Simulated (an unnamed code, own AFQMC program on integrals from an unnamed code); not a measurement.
# The germanium atom (triplet): AFQMC on the coupled-cluster ladder, 6-31G

How near does AFQMC come to the top of the ladder for the germanium atom (triplet)?

Program: unnamed code, Gaussian basis, and an in-house AFQMC program on its integrals; all values are calculated. Level of theory: 6-31G, frozen cores. These are calculated values, not measurements.

The runs, in order: Full CI; PBE (unrestricted); CCSD(T) on UHF; r2SCAN (unrestricted); PBE0 (unrestricted); Full CI; B3LYP (unrestricted); Full CI (quintet); wB97M-V (unrestricted); B2PLYP (unrestricted); CCSDT(Q) on UHF; Phaseless AFQMC, CISD trial on UHF; Phaseless AFQMC, single-determinant trial on UHF; Free-projection AFQMC, CISD trial on UHF.

**1. The atom**

A free atom, in its lowest state of this spin that the program finds. No spin-orbit coupling is included. The filled d shell of Ge may be among the frozen orbitals whatever the setting's name suggests; the logs give the count.

1 atom, charge 0, spin multiplicity 3.

**2. Full CI**

in.yaml

```yaml
crystal:
  periodic: [false, false, false]
  atoms:
    - {symbol: Ge, position_ang: [0.000000, 0.000000, 0.000000]}
basis:
  gaussian: {orbitals: 6-31G}
magnetization: {spin_polarized: false, initial_magnetization: 2}
correlation: {method: fci, electrons: outside_noble_gas}
```

Launch:

```console
dft run in.yaml --threads 1 --pin off --events-out ev --progress --plain --max-ram 16896MiB --backend cuda --devices 0, --max-vram 18GiB
```

The program printed:

```text
Functional definition: HF
  name "HF"
  cite "Fock, Z. Phys. 61, 126 (1930) doi:10.1007/BF01340294"
  parent pbe
  exchange = exact_x
  correlation = 0
247 factors; integrals over basis functions are off by at most 4.1e-8 eV
mean field evaluation 1: about -56463.0735 eV, gradient 3.4e0 eV
mean field evaluation 2: about -56463.0735 eV, gradient 3.4e0 eV
mean field evaluation 4: about -56463.3213 eV, gradient 6.6e-1 eV
mean field evaluation 8: about -56463.3228 eV, gradient 1.0e-2 eV
mean field evaluation 16: about -56463.3242 eV, gradient 2.0e-1 eV
mean field evaluation 32: about -56463.3228 eV, gradient 1.6e-3 eV
mean field -56463.32276492 eV, -2074.9888393962 hartree, gradient 4.5e-7 eV, S^2 2.000000; 3 other end points of the search recorded, 0 dependent functions left out
14 core orbitals not correlated: weight in the atoms' cores, before any rotation towards them, 1.000 or more for the frozen orbitals, at most 0.000 for the correlated occupied ones
reference -56463.32276492 eV, -2074.9888393962 hartree; 3, 1 occupied and 12, 14 virtual orbitals, 247 factors
state -56464.00645446 eV, -2075.0139645232 hartree
Total energy: -56464.00645446 eV, -2075.0139645232 hartree
```

Wall time 2 s (1 × NVIDIA H100 80GB HBM3 with 1 thread of AMD EPYC 7R13 (Zen 3), shared host).

From the report: 1,342 determinants, symmetry B2g.

**3. PBE (unrestricted)**

in.yaml

```yaml
crystal:
  periodic: [false, false, false]
  atoms:
    - {symbol: Ge, position_ang: [0.000000, 0.000000, 0.000000]}
basis:
  gaussian: {orbitals: 6-31G}
magnetization: {spin_polarized: true, initial_magnetization: 2}
hamiltonian: {xc: {name: PBE}}
output: {orbitals: {seedname: orbitals}}
```

Launch:

```console
dft run in.yaml --threads 1 --pin off --events-out ev --progress --plain --max-ram 5632MiB --backend cpu
```

The program printed:

```text
Functional definition: PBE
  name "PBE"
  cite "Perdew, Burke & Ernzerhof, Phys. Rev. Lett. 77, 3865 (1996) doi:10.1103/PhysRevLett.77.3865"
  parent pbe
  parameter kappa = 0.804
  parameter beta = 0.06672455060314922
  exchange = pbe_x(kappa = kappa, mu = beta*pi^2/3)
  correlation = pbe_c(beta = beta)
297 factors; their error is unknown
mean field evaluation 1: about -56497.5279 eV, gradient 4.0e0 eV
mean field evaluation 2: about -56497.6015 eV, gradient 2.1e0 eV
mean field evaluation 4: about -56497.6163 eV, gradient 9.8e-2 eV
mean field evaluation 8: about -56497.6067 eV, gradient 2.1e-4 eV
mean field evaluation 16: about -56497.6067 eV, gradient 1.4e-5 eV
mean field evaluation 32: about -56497.6067 eV, gradient 5.9e-6 eV
mean field -56497.60671285 eV, -2076.2487512438 hartree, gradient 6.0e-6 eV, S^2 2.000161; 3 other end points of the search recorded, 0 dependent functions left out
reference -56497.60673768 eV, -2076.2487521564 hartree; 17, 15 occupied and 12, 14 virtual orbitals, 297 factors
Total energy: -56497.60673768 eV, -2076.2487521564 hartree
```

Wall time 0.58 s (1 thread of AMD EPYC 7R13 (Zen 3), shared host).

From the report: ⟨S²⟩ of the determinant 2.000 (pure triplet: 2.00).

**4. CCSD(T) on UHF**

Changes to in.yaml since step 3:

```diff
@@ -7,3 +7,2 @@
 magnetization: {spin_polarized: true, initial_magnetization: 2}
-hamiltonian: {xc: {name: PBE}}
-output: {orbitals: {seedname: orbitals}}
+correlation: {method: ccsd_t, electrons: outside_noble_gas, hamiltonian_folder: ham}
```

Launch:

```console
dft run in.yaml --threads 1 --pin off --events-out ev --progress --plain --max-ram 16896MiB --backend cuda --devices 0, --max-vram 18GiB
```

The program printed, cut to the lines that bear on the results:

```text
Functional definition: HF
  name "HF"
  cite "Fock, Z. Phys. 61, 126 (1930) doi:10.1007/BF01340294"
  parent pbe
[...]
195 factors; integrals over basis functions are off by at most 3.7e-4 eV
[...]
mean field -56463.33315649 eV, -2074.9892212794 hartree, gradient 1.0e-6 eV, S^2 2.000381; 3 other end points of the search recorded, 0 dependent functions left out
14 core orbitals not correlated: weight in the atoms' cores, before any rotation towards them, 1.000 or more for the frozen orbitals, at most 0.000 for the correlated occupied ones
reference -56463.33315649 eV, -2074.9892212794 hartree; 3, 1 occupied and 12, 14 virtual orbitals, 195 factors
second order -0.45360026 eV of doubles, -0.00000000 eV of singles
cycle   1  -0.58996587 eV  change   -1.4e-1 eV  update   3.7e-2
[...]
cycle   8  -0.66974876 eV  change   -4.0e-6 eV  update   7.9e-7
perturbative correction -0.00347180 eV, -0.0001275862 hartree
Total energy: -56464.00637705 eV, -2075.0139616784 hartree
```

Run time: 1.6 s. Hardware: 1 × NVIDIA H100 80GB HBM3 with 1 thread of AMD EPYC 7R13 (Zen 3), shared host.

From the report: ⟨S²⟩ of the determinant 2.000 (pure triplet: 2.00); correlation -0.6732 eV; T1 0.006; largest double amplitude 0.10.

This run also writes the integrals to the folder ham.

**5. r2SCAN (unrestricted)**

in.yaml

```yaml
crystal:
  periodic: [false, false, false]
  atoms:
    - {symbol: Ge, position_ang: [0.000000, 0.000000, 0.000000]}
basis:
  gaussian: {orbitals: 6-31G}
magnetization: {spin_polarized: true, initial_magnetization: 2}
hamiltonian: {xc: {name: r2SCAN}}
```

Launch:

```console
dft run in.yaml --threads 1 --pin off --events-out ev --progress --plain --max-ram 5632MiB --backend cpu
```

The program printed:

```text
Functional definition: r2SCAN
  name "r2SCAN"
  cite "Furness, Kaplan, Ning, Perdew & Sun, J. Phys. Chem. Lett. 11, 8208 (2020) doi:10.1021/acs.jpclett.0c02405"
  cite "Furness, Kaplan, Ning, Perdew & Sun, J. Phys. Chem. Lett. 11, 9248 (2020) doi:10.1021/acs.jpclett.0c03077"
  parent r2scan
  parameter k0 = 0.174
  parameter k1 = 0.065
  parameter a1 = 4.9479
  exchange = r2scan_x(k0 = k0, k1 = k1, a1 = a1)
  correlation = r2scan_c
297 factors; their error is unknown
mean field evaluation 1: about -56505.5753 eV, gradient 2.5e0 eV
mean field evaluation 2: about -56505.6230 eV, gradient 5.4e-1 eV
mean field evaluation 4: about -56505.6197 eV, gradient 9.5e-2 eV
mean field evaluation 8: about -56505.6198 eV, gradient 4.0e-4 eV
mean field evaluation 16: about -56505.6198 eV, gradient 2.7e-5 eV
mean field -56505.61976893 eV, -2076.5432256236 hartree, gradient 1.4e-5 eV, S^2 2.000227; 3 other end points of the search recorded, 0 dependent functions left out
reference -56505.61977957 eV, -2076.5432260145 hartree; 17, 15 occupied and 12, 14 virtual orbitals, 297 factors
Total energy: -56505.61977957 eV, -2076.5432260145 hartree
```

It took 1.4 s on 1 thread of AMD EPYC 7R13 (Zen 3), shared host.

From the report: ⟨S²⟩ of the determinant 2.000 (pure triplet: 2.00).

**6. PBE0 (unrestricted)**

Changes to in.yaml since step 5:

```diff
@@ -7,2 +7,3 @@
 magnetization: {spin_polarized: true, initial_magnetization: 2}
-hamiltonian: {xc: {name: r2SCAN}}
+hamiltonian: {xc: {name: PBE0}}
+output: {orbitals: {seedname: orbitals}}
```

Launched as before.

The program printed:

```text
Functional definition: PBE0
  name "PBE0"
  cite "Adamo & Barone, J. Chem. Phys. 110, 6158 (1999) doi:10.1063/1.478522"
  cite "Perdew, Burke & Ernzerhof, Phys. Rev. Lett. 77, 3865 (1996) doi:10.1103/PhysRevLett.77.3865"
  parent pbe
  parameter a = 0.25
  parameter kappa = 0.804
  parameter beta = 0.06672455060314922
  exchange = (1 - a)*pbe_x(kappa = kappa, mu = beta*pi^2/3) + a*exact_x
  correlation = pbe_c(beta = beta)
195 factors; integrals over basis functions are off by at most 3.7e-4 eV
mean field evaluation 1: about -56499.2501 eV, gradient 2.3e0 eV
mean field evaluation 2: about -56499.2800 eV, gradient 6.0e-1 eV
mean field evaluation 4: about -56499.2813 eV, gradient 6.2e-2 eV
mean field evaluation 8: about -56499.2811 eV, gradient 1.9e-4 eV
mean field -56499.28105675 eV, -2076.3102822472 hartree, gradient 4.0e-6 eV, S^2 2.000193; 0 other end points of the search recorded, 0 dependent functions left out
reference -56499.28107543 eV, -2076.3102829340 hartree; 17, 15 occupied and 12, 14 virtual orbitals, 195 factors
Total energy: -56499.28107543 eV, -2076.3102829340 hartree
```

It took 0.36 s on 1 thread of AMD EPYC 7R13 (Zen 3), shared host.

From the report: ⟨S²⟩ of the determinant 2.000 (pure triplet: 2.00).

**7. Full CI**

in.yaml

```yaml
hamiltonian:
  integrals:
    folder: ../ham
correlation: {method: fci}
```

Launch:

```console
dft run in.yaml --threads 1 --pin off --events-out ev --progress --plain --max-ram 16896MiB --backend cuda --devices 0, --max-vram 18GiB
```

The program printed:

```text
Functional definition: HF
  name "HF"
  cite "Fock, Z. Phys. 61, 126 (1930) doi:10.1007/BF01340294"
  parent pbe
  exchange = exact_x
  correlation = 0
reference -56463.33315649 eV, -2074.9892212794 hartree; 3, 1 occupied and 12, 14 virtual orbitals, 195 factors
state -56464.00752225 eV, -2075.0140037636 hartree
Total energy: -56464.00752225 eV, -2075.0140037636 hartree
```

Run time: 1.4 s. Hardware: 1 × NVIDIA H100 80GB HBM3 with 1 thread of AMD EPYC 7R13 (Zen 3), shared host.

From the report: 847 determinants.

**8. B3LYP (unrestricted)**

in.yaml

```yaml
crystal:
  periodic: [false, false, false]
  atoms:
    - {symbol: Ge, position_ang: [0.000000, 0.000000, 0.000000]}
basis:
  gaussian: {orbitals: 6-31G}
magnetization: {spin_polarized: true, initial_magnetization: 2}
hamiltonian: {xc: {name: B3LYP}}
```

Launch:

```console
dft run in.yaml --threads 1 --pin off --events-out ev --progress --plain --max-ram 5632MiB --backend cpu
```

The program printed, cut to the lines that bear on the results:

```text
Functional definition: B3LYP
  name "B3LYP"
  cite "Stephens, Devlin, Chabalowski & Frisch, J. Phys. Chem. 98, 11623 (1994) doi:10.1021/j100096a001"
  cite "Becke, Phys. Rev. A 38, 3098 (1988) doi:10.1103/PhysRevA.38.3098"
  cite "Lee, Yang & Parr, Phys. Rev. B 37, 785 (1988) doi:10.1103/PhysRevB.37.785"
  cite "Vosko, Wilk & Nusair, Can. J. Phys. 58, 1200 (1980) doi:10.1139/p80-159"
[...]
195 factors; integrals over basis functions are off by at most 3.7e-4 eV
[...]
mean field -56507.62539669 eV, -2076.6169310840 hartree, gradient 4.1e-6 eV, S^2 2.000093; 1 other end points of the search recorded, 0 dependent functions left out
reference -56507.62553649 eV, -2076.6169362216 hartree; 17, 15 occupied and 12, 14 virtual orbitals, 195 factors
Total energy: -56507.62553649 eV, -2076.6169362216 hartree
```

Wall time 0.54 s (1 thread of AMD EPYC 7R13 (Zen 3), shared host).

From the report: ⟨S²⟩ of the determinant 2.000 (pure triplet: 2.00).

**9. Full CI (quintet)**

in.yaml

```yaml
crystal:
  periodic: [false, false, false]
  atoms:
    - {symbol: Ge, position_ang: [0.000000, 0.000000, 0.000000]}
basis:
  gaussian: {orbitals: 6-31G}
magnetization: {spin_polarized: false, initial_magnetization: 4}
correlation: {method: fci, electrons: outside_noble_gas}
```

Launch:

```console
dft run in.yaml --threads 1 --pin off --events-out ev --progress --plain --max-ram 16896MiB --backend cuda --devices 0, --max-vram 18GiB
```

The program printed:

```text
Functional definition: HF
  name "HF"
  cite "Fock, Z. Phys. 61, 126 (1930) doi:10.1007/BF01340294"
  parent pbe
  exchange = exact_x
  correlation = 0
247 factors; integrals over basis functions are off by at most 4.1e-8 eV
mean field evaluation 1: about -56459.0466 eV, gradient 8.8e0 eV
mean field evaluation 2: about -56459.0466 eV, gradient 8.8e0 eV
mean field evaluation 4: about -56460.2430 eV, gradient 4.8e-1 eV
mean field evaluation 8: about -56460.2482 eV, gradient 1.3e-5 eV
mean field -56460.24821121 eV, -2074.8758516310 hartree, gradient 6.8e-6 eV, S^2 6.000000; 0 other end points of the search recorded, 0 dependent functions left out
mean field evaluation 16: about -56460.2579 eV, gradient 4.7e-1 eV
14 core orbitals not correlated: weight in the atoms' cores, before any rotation towards them, 1.000 or more for the frozen orbitals, at most 0.000 for the correlated occupied ones
reference -56460.24821121 eV, -2074.8758516310 hartree; 4, 0 occupied and 11, 15 virtual orbitals, 247 factors
state -56460.36899201 eV, -2074.8802902438 hartree
Total energy: -56460.36899201 eV, -2074.8802902438 hartree
```

Wall time 1.1 s (1 × NVIDIA H100 80GB HBM3 with 1 thread of AMD EPYC 7R13 (Zen 3), shared host).

From the report: 186 determinants, symmetry Au.

**10. wB97M-V (unrestricted)**

in.yaml

```yaml
crystal:
  periodic: [false, false, false]
  atoms:
    - {symbol: Ge, position_ang: [0.000000, 0.000000, 0.000000]}
basis:
  gaussian: {orbitals: 6-31G}
magnetization: {spin_polarized: true, initial_magnetization: 2}
hamiltonian: {xc: {name: wB97M-V}}
output: {orbitals: {seedname: orbitals}}
```

Launch:

```console
dft run in.yaml --threads 1 --pin off --events-out ev --progress --plain --max-ram 5632MiB --backend cpu
```

The program printed, cut to the lines that bear on the results:

```text
Functional definition: wB97M-V
  name "wB97M-V"
  cite "Mardirossian & Head-Gordon, J. Chem. Phys. 144, 214110 (2016) doi:10.1063/1.4952647"
  cite "Becke, J. Chem. Phys. 107, 8554 (1997) doi:10.1063/1.475007"
  cite "Vydrov & Van Voorhis, J. Chem. Phys. 133, 244103 (2010) doi:10.1063/1.3521275"
  # Of w^i u^j: cxij and so on, Table III.
[...]
  gx(w, u) = 1 - cx + cx01*u + cx10*w
  gss(w, u) = css00 + css04*u^4 + css10*w + css20*w^2 + css43*w^4*u^3
  gos(w, u) = cos00 + cos10*w + (cos20 + cos21*u)*w^2 + (cos60 + cos61*u)*w^6
[...]
      + integral(e_c_pw_mod_opposite_spin*gos(b97_w_opposite, b97_u_opposite)) + vv10(b, c)
195 factors; integrals over basis functions are off by at most 3.7e-4 eV
55 factors; integrals over basis functions are off by at most 4.8e-5 eV
[...]
mean field -56503.37845649 eV, -2076.4608589105 hartree, gradient 3.9e-5 eV, S^2 2.000124; 0 other end points of the search recorded, 0 dependent functions left out
reference -56503.37848096 eV, -2076.4608598099 hartree; 17, 15 occupied and 12, 14 virtual orbitals, 195 factors
Total energy: -56503.37848096 eV, -2076.4608598099 hartree
```

Wall time 1.2 s (1 thread of AMD EPYC 7R13 (Zen 3), shared host).

From the report: ⟨S²⟩ of the determinant 2.000 (pure triplet: 2.00).

(Part 1 of 2 ends here.)
